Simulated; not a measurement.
# LaMg3: response to strain

LaMg3 is deformed so: zz strain of +1 %. What stress and forces result, by LAPW, PAW and all-electron datasets made for the crystal?

Program: an electronic-structure code. Level of theory: DFT LDA, scalar-relativistic. These are calculated values, not measurements.

**1. The structure to begin with**

The structure is cubic, space group Fm-3m (No. 225). Conventional cell: a = 7.493 Å, b = 7.493 Å, c = 7.493 Å, α = 90.00°, β = 90.00°, γ = 90.00°. La (site symmetry m-3m) has 8 Mg at 3.24 Å in its first shell of neighbours. Mg (site symmetry m-3m) has 8 Mg at 3.24 Å in its first shell of neighbours. Mg (site symmetry -43m) has 4 La at 3.24 Å and 4 Mg at 3.24 Å in its first shell of neighbours.

Coordinates:

```cif
data_structure
_symmetry_space_group_name_H-M 'P 1'
_symmetry_Int_Tables_number 1
_cell_length_a 5.2984
_cell_length_b 5.2984
_cell_length_c 5.2984
_cell_angle_alpha 60.000
_cell_angle_beta 60.000
_cell_angle_gamma 60.000
_cell_volume 105.17
loop_
_atom_site_label
_atom_site_type_symbol
_atom_site_fract_x
_atom_site_fract_y
_atom_site_fract_z
_atom_site_occupancy
La1 La 0.00000 0.00000 0.00000 1
Mg1 Mg 0.50000 0.50000 0.50000 1
Mg2 Mg 0.25000 0.25000 0.25000 1
Mg3 Mg 0.75000 0.75000 0.75000 1
```

Atoms are numbered in the order of the input: La1, Mg2, Mg3, Mg4.

**2. The deformed structure**

Space group Fm-3m before, I4/mmm after.

**3. Full-potential LAPW**

File input.yaml:

```yaml
crystal:
  lattice:
    - [0.0, 3.7465, 3.783965]
    - [3.7465, 0.0, 3.783965]
    - [3.7465, 3.7465, 0.0]
  atoms:
    - { symbol: La, position: [0.0, 0.0, 0.0] }
    - { symbol: Mg, position: [0.5, 0.5, 0.5] }
    - { symbol: Mg, position: [0.25, 0.25, 0.25] }
    - { symbol: Mg, position: [0.75, 0.75, 0.75] }
kpoints:
  mp_grid: { grid: [9, 9, 9] }
  band_path:
    path:
      - [0.0, 0.0, 0.0]
      - [0.0, 0.5, 0.5]
      - [0.25, 0.75, 0.5]
      - [0.0, 0.5, 0.0]
      - [0.0, 0.0, 0.0]
      - [0.5, 0.5, 0.0]
      - [0.3725370062, 0.6274629938, 0.0]
      - [-0.3725370062, 0.3725370062, 0.0]
      - [0.0, 0.0, 0.0]
    npoints: 5
scf:
  occupations: { method: fermi_dirac, width: 0.03 }
hamiltonian:
  xc: lda
  pseudopotentials: { kind: all_electron, lapw: { basis_error: 0.0005 } }
output:
  forces: true
  stress: true
  eigenvalues: true
```

The run is started by

```console
> dft run input.yaml --threads 1 --pin off --max-ram 4096MiB --backend cpu --events-out ev --progress --plain --runs-dir out
```

What it wrote, cut to the lines that bear on the results:

```text
LAPW: plane waves up to 6.169 Å⁻¹, error target 5.0e-4 eV per atom; small_component_spin mean_spin; Mg in spheres of 1.487 Å, 10 of its electrons in bands, Dirac shells []; La in spheres of 1.769 Å, 27 of its electrons in bands, Dirac shells []
[...]
Pseudopotentials: kind: all_electron
Pseudopotential: La, LAPW, valence charge 27, Koelling and Harmon's equation, gaussian nucleus
Pseudopotential: Mg, LAPW, valence charge 10, Koelling and Harmon's equation, gaussian nucleus
Functional definition: SPW92
[...]
Crystal: 4 atoms, lattice volume = 106.225 Å³
Basis set: ecut = 145.01325193443728 eV, 411 PW (Γ), exchange–correlation at level 2
Bands: 35, of which v1, the nominal top of the filled ones, is band 29 counted from 1 (28 counted from 0)
Symmetry: 16 space group operations
Space group: I4/mmm (ITA 139), of the structure as read, at distance tolerance 4.7e-5 Å
k-points: 75 of 729
[...]
SCF iter   1: F=—  HF=-247222.809610 eV  |F-HF|=—  |Δ(HF+E_count)|=         —  Δρ=1.25e-2  dr2=4.33e-1  ethr=7.59e-4  ⟨swp⟩=2.0  Hψ=17698  notcnv=0
[...]
SCF iter  10: F=-247222.597513 eV  HF=-247222.597513 eV  |F-HF|=1.26e-8  |Δ(HF+E_count)|=   2.24e-8  Δρ=2.35e-6  dr2=1.46e-8  ethr=1.16e-10  ⟨swp⟩=2.9  Hψ=8129  notcnv=0
[...]
NSCF: frozen V_eff on 41 k-points
SCF converged after 10 iterations
Free energy (F): -247222.597513 eV
[...]
E sigma→0 (E₀):  -247222.592607 eV
Entropy (-TS):   -0.009812 eV (-2.453 meV/atom)
Fermi energy:    8.037309 eV
[...]
--- Forces (eV/Å), atoms counted from 1 ---
  atom   1  La     0.00000000     0.00000000     0.00000000
  atom   2  Mg     0.00000000     0.00000000     0.00000000
  atom   3  Mg     0.00000000     0.00000000     0.00000000
  atom   4  Mg    -0.00000000    -0.00000000     0.00000000
[...]
--- Stress (GPa, compression-positive) ---
       -2.595538       0.000000       0.000000
        0.000000      -2.595538       0.000000
        0.000000       0.000000      -2.851599
  P = ⅓ Tr σ = -2.6809 GPa (-26.809 kbar)
--- Band table (eV; the first three rows and the last of 75) ---
[...]
```

It took 55 s on 1 thread of AMD EPYC 7R43 (Zen 3), shared host; peak memory 0.53 GiB.

This run gives: pressure -2.68 GPa; no gap.

**4. Frozen-core PAW**

File input.yaml:

```yaml
crystal:
  lattice:
    - [0.0, 3.7465, 3.783965]
    - [3.7465, 0.0, 3.783965]
    - [3.7465, 3.7465, 0.0]
  atoms:
    - { symbol: La, position: [0.0, 0.0, 0.0] }
    - { symbol: Mg, position: [0.5, 0.5, 0.5] }
    - { symbol: Mg, position: [0.25, 0.25, 0.25] }
    - { symbol: Mg, position: [0.75, 0.75, 0.75] }
kpoints:
  mp_grid: { grid: [9, 9, 9] }
scf:
  occupations: { method: fermi_dirac, width: 0.03 }
hamiltonian:
  xc: lda
  pseudopotentials: { kind: paw }
output:
  forces: true
  stress: true
  eigenvalues: true
  efg: { contact_densities: true }
```

The run is started by

```console
> dft run input.yaml --threads 1 --pin off --max-ram 4096MiB --backend cpu --events-out ev --progress --plain --runs-dir out
```

What it wrote, cut to the lines that bear on the results:

```text
La: output.efg is read without spin–orbit coupling, which moves field gradients at and beside such atoms by some per cent and up to a factor of two; PAW files take it under magnetization.noncollinear and magnetization.spin_orbit
[...]
Pseudopotentials: kind: paw
Pseudopotential: La, paw, valence charge 11, recommended cutoff 420 eV (normal)
Pseudopotential: Mg, paw, valence charge 10, recommended cutoff 420 eV (normal)
Functional definition: SPW92
[...]
Crystal: 4 atoms, lattice volume = 106.225 Å³
Basis set: ecut = 420 eV, 2085 PW (Γ)
Bands: 25, of which v1, the nominal top of the filled ones, is band 21 counted from 1 (20 counted from 0)
Symmetry: 16 space group operations
Space group: I4/mmm (ITA 139), of the structure as read, at distance tolerance 4.7e-5 Å
k-points: 75 of 729
[...]
--- Stress (GPa, compression-positive) ---
       -2.619211       0.000000       0.000000
        0.000000      -2.619211       0.000000
        0.000000       0.000000      -2.875927
  P = ⅓ Tr σ = -2.7048 GPa (-27.048 kbar)
--- PAW observables at the nuclei: V_zz in 10²¹ V/m², potentials from the cell's mean, atoms counted from 1 ---
  atom   1  La V_zz =    +0.467452   η = 0.0000   by run symmetry: allowed
            electrostatic potential = -9870.358129 V   contact ρ = 2238438.216175 e/Å³
  atom   2  Mg V_zz =    +0.022924   η = 0.0000   by run symmetry: allowed
            electrostatic potential = -1100.912914 V   contact ρ = 7717.049576 e/Å³
  atom   3  Mg V_zz =    -0.001695   η = 0.0000   by run symmetry: allowed
            electrostatic potential = -1101.085629 V   contact ρ = 7719.548364 e/Å³
  atom   4  Mg V_zz =    -0.001695   η = 0.0000   by run symmetry: allowed
            electrostatic potential = -1101.085629 V   contact ρ = 7719.548364 e/Å³
--- Band table (eV; the first three rows and the last of 75) ---
[... band rows left out ...]
[...]
```

Wall time 13 s (1 thread of AMD EPYC 7R43 (Zen 3), shared host); peak memory 0.56 GiB.

Read from it: pressure -2.70 GPa; no gap; Vzz La1 0.47 (η = 0.00), Mg2 0.02 (η = 0.00), Mg3 0 (by symmetry or below 0.004) (10²¹ V/m²).

**5. All-electron PAW on datasets made for the crystal**

input.yaml, as its differences from that of step 4:

```diff
@@ -16,3 +16,3 @@
   xc: lda
-  pseudopotentials: { kind: paw }
+  pseudopotentials: { kind: all_electron, datasets: crystal }
 output:
```

The run is started by

```console
> dft run input.yaml --threads 1 --pin off --max-ram 4096MiB --backend cpu --events-out ev --progress --plain --runs-dir out
```

What it wrote, cut to the lines that bear on the results:

```text
[...]
band count auto-derived: 21 (N_el = 17.0; filled up to band 9; 13 by the electrons, moments and atoms)
La: output.efg is read without spin–orbit coupling, which moves field gradients at and beside such atoms by some per cent and up to a factor of two; PAW files take it under magnetization.noncollinear and magnetization.spin_orbit
[...]
Pseudopotentials: kind: all_electron
Pseudopotential: La, paw, valence charge 11, recommended cutoff 240 eV (normal), Koelling and Harmon's equation, gaussian nucleus
Pseudopotential: Mg, paw, valence charge 2, recommended cutoff 240 eV (normal), Koelling and Harmon's equation, gaussian nucleus
Functional definition: SPW92
[...]
Crystal: 4 atoms, lattice volume = 106.225 Å³
Basis set: ecut = 240 eV, 909 PW (Γ)
Bands: 21, of which v1, the nominal top of the filled ones, is band 9 counted from 1 (8 counted from 0)
Symmetry: 16 space group operations
[...]
  P = ⅓ Tr σ = -2.6843 GPa (-26.843 kbar)
--- PAW observables at the nuclei: V_zz in 10²¹ V/m², potentials from the cell's mean, atoms counted from 1 ---
  atom   1  La V_zz =    +0.475455   η = 0.0000   by run symmetry: allowed
            electrostatic potential = -9865.573011 V   contact ρ = 2237951.439084 e/Å³
  atom   2  Mg V_zz =    +0.024983   η = 0.0000   by run symmetry: allowed
            electrostatic potential = -1098.965805 V   contact ρ = 7721.328050 e/Å³
  atom   3  Mg V_zz =    -0.002157   η = 0.0000   by run symmetry: allowed
            electrostatic potential = -1099.126973 V   contact ρ = 7723.822574 e/Å³
  atom   4  Mg V_zz =    -0.002157   η = 0.0000   by run symmetry: allowed
            electrostatic potential = -1099.126973 V   contact ρ = 7723.822574 e/Å³
--- Band table (eV; the first three rows and the last of 75) ---
  k-point 0: bands = ["-24.9141", "-8.5873", "-8.5823", "-8.5823", "2.3190", "7.2420", "7.2429", "7.2429", "8.7657", "8.8101", "8.8586", "9.1173", "9.1446", "9.1446", "9.6900", "9.6923", "9.6923", "10.7737", "10.8024"]
[...]
```

Wall time 29 s (1 thread of AMD EPYC 7R43 (Zen 3), shared host); peak memory 0.71 GiB.

This run gives: pressure -2.68 GPa; no gap; Vzz La1 0.48 (η = 0.00), Mg2 0.02 (η = 0.00), Mg3 0 (by symmetry or below 0.004) (10²¹ V/m²).

**6. Stress and forces compared**

Stress (GPa, compression positive):

```csv
method,xx,yy,zz,yz,xz,xy
LAPW,-2.60,-2.60,-2.85,0.00,0.00,0.00
PAW,-2.62,-2.62,-2.88,0.00,0.00,0.00
crystal datasets,-2.60,-2.60,-2.86,0.00,0.00,0.00
```

```
          method  pressure (GPa)  Vzz La1 (10²¹ V/m²)  Vzz Mg2 (10²¹ V/m²)  SCF cycles, by the record's count
            LAPW           -2.68                    –                    –                                 10
             PAW           -2.70                 0.47                 0.02                                  7
crystal datasets           -2.68                 0.48                 0.02                                 10
```

**7. Results**

```
                                 quantity                                              value
                                 pressure  LAPW -2.68, PAW -2.70, crystal datasets -2.68 GPa
largest shear or deviatoric stress (LAPW)                                           0.17 GPa
```

**Reading.** The largest part of the stress beyond the pressure is 0.17 GPa in size, in the zz component; the atoms are carried along and not relaxed. No run of the undeformed cell stands beside it, so pressure and stress hold what the given cell had before the change, as far as its symmetry allows. PAW: stress within 0.03 GPa of LAPW. Crystal datasets: stress within 0.01 GPa of LAPW. Spin-orbit coupling is left out, though the cell holds La; in elements this heavy it can shift bands and gaps by tenths of an eV.
